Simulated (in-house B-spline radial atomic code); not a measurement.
# Se¹⁹⁺: ionisation energy by several methods

How far do functionals differ on the ionisation energy of Se¹⁹⁺? Each run solves Se¹⁹⁺ and then the next ion ([Ne] 3s2 3p2).

Method: Dirac-Coulomb, several functionals; spherical all-electron atom at the radial basis limit. Code: in-house B-spline radial atomic code version 1.

### Step 1. The system

- element: selenium (Z = 34)
- charge: +19
- electrons: 15
- configuration: [Ne] 3s2 3p3
- nucleus: Fermi, rms radius 4.140 fm

The outer shells:

[Ne] 3s2 3p3
```
[Ne] core
3s [↑↓]
3p [↑ ][↑ ][↑ ]
```

The boxes only draw the filling; these runs are spin-restricted and spherical.

### Step 2. LDA (VWN5)

Settings, as recorded:

```ini
Z = 34
electrons = 15.0
configuration = [Ne] 3s2 3p3
hamiltonian = dirac
method = lda,vwn
spin_polarised = False
nucleus = fermi
rms_radius = 4.14
mass_number = 80
atomic_mass = 79.916521761
speed_of_light = 137.035999084
```

Main fields of the result record, rounded:

```text
{
  "status": "converged",
  "scf [iteration, energy, orbital gradient]": [
    [1, -2202.32777056, 3.32],
    [2, -2219.95763926, 0.484],
    [3, -2220.36260964, 0.202],
    [4, -2220.43488634, 0.0846],
    [5, -2220.44991006, 0.0139],
    [6, -2220.45032755, 1.13e-05],
    [7, -2220.45032755, 3.07e-07]
  ],
  "energy [hartree]": {"total": -2220.45032755, "kinetic": 2278.53549461, "nuclear": -4909.11332844, "coulomb": 470.579169492, "xc": -60.4516632188},
  "breit [hartree]": {"gaunt": 1.226131, "retardation": -0.110753, "frequency_dependence": -0.005033074},
  "qed [hartree]": {"self_energy": 0.8694015, "uehling": -0.08632454, "wichmann_kroll": 0.0008776915},
  "recoil [hartree]": 0.01187131,
  "total_with_corrections [hartree]": -2218.54415612,
  "orbitals [hartree, bohr; first row names the columns]": [
    ["name", "occ", "eps", "<r>", "<r^2>", "<1/r>", "r_max", "density_at_nucleus", "small_component", "breit_shift", "self_energy", "hyperfine_A/g_I (MHz)"],
    ["1s1/2", 2.0, -486.8025, 0.044137, 0.0026225, 34.515, 0.028837, 17310.0, 0.015134, 0.71981, 0.37781, 10572000.0],
    ["2s1/2", 2.0, -86.434462, 0.19395, 0.044309, 7.7502, 0.16413, 1809.1, 0.0030301, 0.073035, 0.042184, 1089700.0],
    ["2p1/2", 2.0, -80.633284, 0.16671, 0.033999, 7.7087, 0.12901, 18.265, 0.003015, 0.11306, -0.0007198, 334730.0],
    ["2p3/2", 4.0, -79.07332, 0.17036, 0.035372, 7.4736, 0.13211, "-", 0.0029508, 0.082924, 0.0025398, 60083.0],
    ["3s1/2", 2.0, -30.422299, 0.49427, 0.27786, 2.9681, 0.46153, 403.38, 0.0010098, 0.015399, 0.0096788, 242510.0],
    ["3p1/2", 1.0, -28.471981, 0.4802, 0.2659, 2.9065, 0.44372, 4.4887, 0.00097847, 0.02336, -2.0077e-05, 72213.0],
    ["3p3/2", 2.0, -28.135435, 0.48611, 0.27228, 2.851, 0.44974, "-", 0.00096459, 0.016546, 0.00067656, 13033.0]
  ],
  "sum_r [bohr^k]": {"-1": 144.3862, "1": 3.932014, "2": 1.66953},
  "density_at_nucleus [bohr^-3]": 39086.1,
  "radius_at_0.001 [bohr]": 1.275,
  "radius_enclosing [bohr]": {"0.5": 0.1895, "0.9": 0.5646, "0.99": 0.8429},
  "slater [hartree]": {
    "F0(3s1/2,3s1/2)": 1.8154,
    "F0(3s1/2,3p1/2)": 1.8408,
    "G1(3s1/2,3p1/2)": 1.1961,
    "F0(3s1/2,3p3/2)": 1.8301,
    "G1(3s1/2,3p3/2)": 1.1966,
    "F0(3p1/2,3p1/2)": 1.8722,
    "F0(3p1/2,3p3/2)": 1.8604,
    "G2(3p1/2,3p3/2)": 0.93737,
    "F0(3p3/2,3p3/2)": 1.849,
    "F2(3p3/2,3p3/2)": 0.93399
  },
  "ionisation_energy [hartree]": 29.1092245,
  "ionisation_energy_with_corrections [hartree]": 29.0954889
}
```

Run time: 0.38 s. Hardware: 1 thread, shared host.

The run also solves the next ion with the same method; the record keeps the difference, ionisation_energy. radius_at_0.001 is where the density falls to 0.001 electrons per bohr³.

Radial density 4πr²n(r) and radial functions P(r) = rR(r):

```csv
r (bohr),4πr²n,3s1/2,3p3/2
0.00271,2.466,0.1578,0.0041
0.00381,4.429,0.2111,0.0079
0.00536,7.722,0.2777,0.0151
0.00753,12.88,0.3563,0.0286
0.0106,20.29,0.4416,0.0534
0.0148,29.18,0.5164,0.0965
0.0209,37.90,0.5556,0.1725
0.0293,42.22,0.5114,0.2921
0.0412,39.85,0.3286,0.4683
0.0578,34.70,-0.0247,0.6865
0.0812,36.49,-0.5019,0.8840
0.114,45.95,-0.8926,0.9147
0.160,45.26,-0.8477,0.5846
0.225,26.44,-0.1195,-0.1940
0.316,13.70,0.9926,-1.1324
0.444,13.83,1.6279,-1.5960
0.624,7.574,1.2564,-1.2160
0.877,1.152,0.4783,-0.4865
1.23,0.03368,0.0772,-0.0868
1.73,0.0001012,0.0038,-0.0050
```

On the record's full grid the radial density has clear maxima near r = 0.029, 0.14 bohr.

X-ray form factor of the spherical density:

```
sinθ/λ (1/Å)  f (electrons)
           0         15.000
         0.1         14.878
         0.2         14.523
         0.3         13.966
         0.4         13.253
         0.6         11.582
         0.8          9.914
           1          8.503
         1.4          6.599
         1.8          5.394
         2.5          3.708
           4          1.706
           6          1.093
```

### Step 3. PBEsol

Settings: those of step 2 with these lines changed.

```diff
@@ -4,3 +4,3 @@
 hamiltonian = dirac
-method = lda,vwn
+method = pbesol
 spin_polarised = False
```

Results of the run:

```text
{
  "status": "converged",
  "scf [iteration, energy, orbital gradient]": [
    [1, -2203.96084861, 3.34],
    [2, -2221.70382066, 0.468],
    [3, -2222.09243825, 0.196],
    [4, -2222.16233988, 0.0823],
    [5, -2222.17704663, 0.0132],
    [6, -2222.17743531, 1.86e-05],
    [7, -2222.17743531, 6.56e-07],
    [8, -2222.17743531, 2.53e-08]
  ],
  "energy [hartree]": {"total": -2222.17743531, "kinetic": 2280.88058143, "nuclear": -4911.5622433, "coulomb": 470.708904551, "xc": -62.204677991},
  "breit [hartree]": {"gaunt": 1.22762, "retardation": -0.1107522, "frequency_dependence": -0.00503909},
  "qed [hartree]": {"self_energy": 0.8712983, "uehling": -0.08651949, "wichmann_kroll": 0.0008795897},
  "recoil [hartree]": 0.01188455,
  "total_with_corrections [hartree]": -2220.26806345,
  "orbitals [hartree, bohr; first row names the columns]": [
    ["name", "occ", "eps", "<r>"],
    ["1s1/2", 2.0, -487.22599, 0.044103],
    ["2s1/2", 2.0, -86.48692, 0.19374],
    ["2p1/2", 2.0, -80.639999, 0.16663],
    ["2p3/2", 4.0, -79.078748, 0.17028],
    ["3s1/2", 2.0, -30.438366, 0.49409],
    ["3p1/2", 1.0, -28.465525, 0.48042],
    ["3p3/2", 2.0, -28.130497, 0.4863]
  ],
  "sum_r [bohr^k]": {"-1": 144.4582, "1": 3.931234, "2": 1.668899},
  "ionisation_energy [hartree]": 29.1012798,
  "ionisation_energy_with_corrections [hartree]": 29.087544
}
```

Wall time 0.49 s (1 thread, shared host).

### Step 4. RPBE

Settings: those of step 3 with these lines changed.

```diff
@@ -4,3 +4,3 @@
 hamiltonian = dirac
-method = pbesol
+method = rpbe,pbe
 spin_polarised = False
```

Results of the run:

```text
{
  "status": "converged",
  "scf [iteration, energy, orbital gradient]": [
    [1, -2205.74958481, 3.35],
    [2, -2223.60320525, 0.458],
    [3, -2223.98309037, 0.193],
    [4, -2224.05170756, 0.081],
    [5, -2224.06623355, 0.0127],
    [6, -2224.06660811, 3.72e-05],
    [7, -2224.06660811, 7.14e-07],
    [8, -2224.06660811, 2.01e-08]
  ],
  "energy [hartree]": {"total": -2224.06660811, "kinetic": 2282.99558126, "nuclear": -4913.78018338, "coulomb": 470.837663682, "xc": -64.1196696653},
  "breit [hartree]": {"gaunt": 1.229044, "retardation": -0.1107849, "frequency_dependence": -0.005045771},
  "qed [hartree]": {"self_energy": 0.8728858, "uehling": -0.08668231, "wichmann_kroll": 0.000881176},
  "recoil [hartree]": 0.0118978,
  "total_with_corrections [hartree]": -2222.15441198,
  "orbitals [hartree, bohr; first row names the columns]": [
    ["name", "occ", "eps", "<r>"],
    ["1s1/2", 2.0, -487.63134, 0.044074],
    ["2s1/2", 2.0, -86.55354, 0.19357],
    ["2p1/2", 2.0, -80.673371, 0.16655],
    ["2p3/2", 4.0, -79.11056, 0.17019],
    ["3s1/2", 2.0, -30.461856, 0.49399],
    ["3p1/2", 1.0, -28.47306, 0.48063],
    ["3p3/2", 2.0, -28.139031, 0.4865]
  ],
  "sum_r [bohr^k]": {"-1": 144.5235, "1": 3.930767, "2": 1.66886},
  "ionisation_energy [hartree]": 29.1076798,
  "ionisation_energy_with_corrections [hartree]": 29.0939357
}
```

Wall time 0.71 s (1 thread, shared host).

### Step 5. All methods side by side

| method | rung | total energy (hartree) | ΔSCF (eV) | with Breit, QED, recoil (eV) | −ε highest (eV) | corrected ΔSCF less tabulated (eV) |
| --- | --- | --- | --- | --- | --- | --- |
| LDA (VWN5) | LDA | -2220.4503 | 792.10 | 791.73 | 765.60 (3p3/2) | -6.27 |
| PBEsol | GGA | -2222.1774 | 791.89 | 791.51 | 765.47 (3p3/2) | -6.49 |
| RPBE | GGA | -2224.0666 | 792.06 | 791.69 | 765.70 (3p3/2) | -6.31 |

What this shows: The tabulated ionisation energy is 798 ± 3 eV (semi-empirical; NIST Atomic Spectra Database). LDA (VWN5) comes nearest (-6.27 eV) and PBEsol is farthest (-6.49 eV, 0.81 %). All methods miss on the same side by much the same amount, which points to something that they share. Open shells are averaged (over orientations, and over spins where the run is restricted), while tables refer to the lowest levels. For the semilocal functionals minus the highest level recovers only 97 % of their own ΔSCF value, a mark of self-interaction.

Members of this set that are not shown: 1 used exact exchange with fractional occupations of an open shell, which is unsound here.

Cost against accuracy (CPU time on one thread of a shared host; * marks runs that also wrote radial tables):

| method | CPU time | miss (eV) |
| --- | --- | --- |
| LDA (VWN5)* | 0.38 s | -6.27 |
| PBEsol | 0.49 s | -6.49 |
| RPBE | 0.71 s | -6.31 |
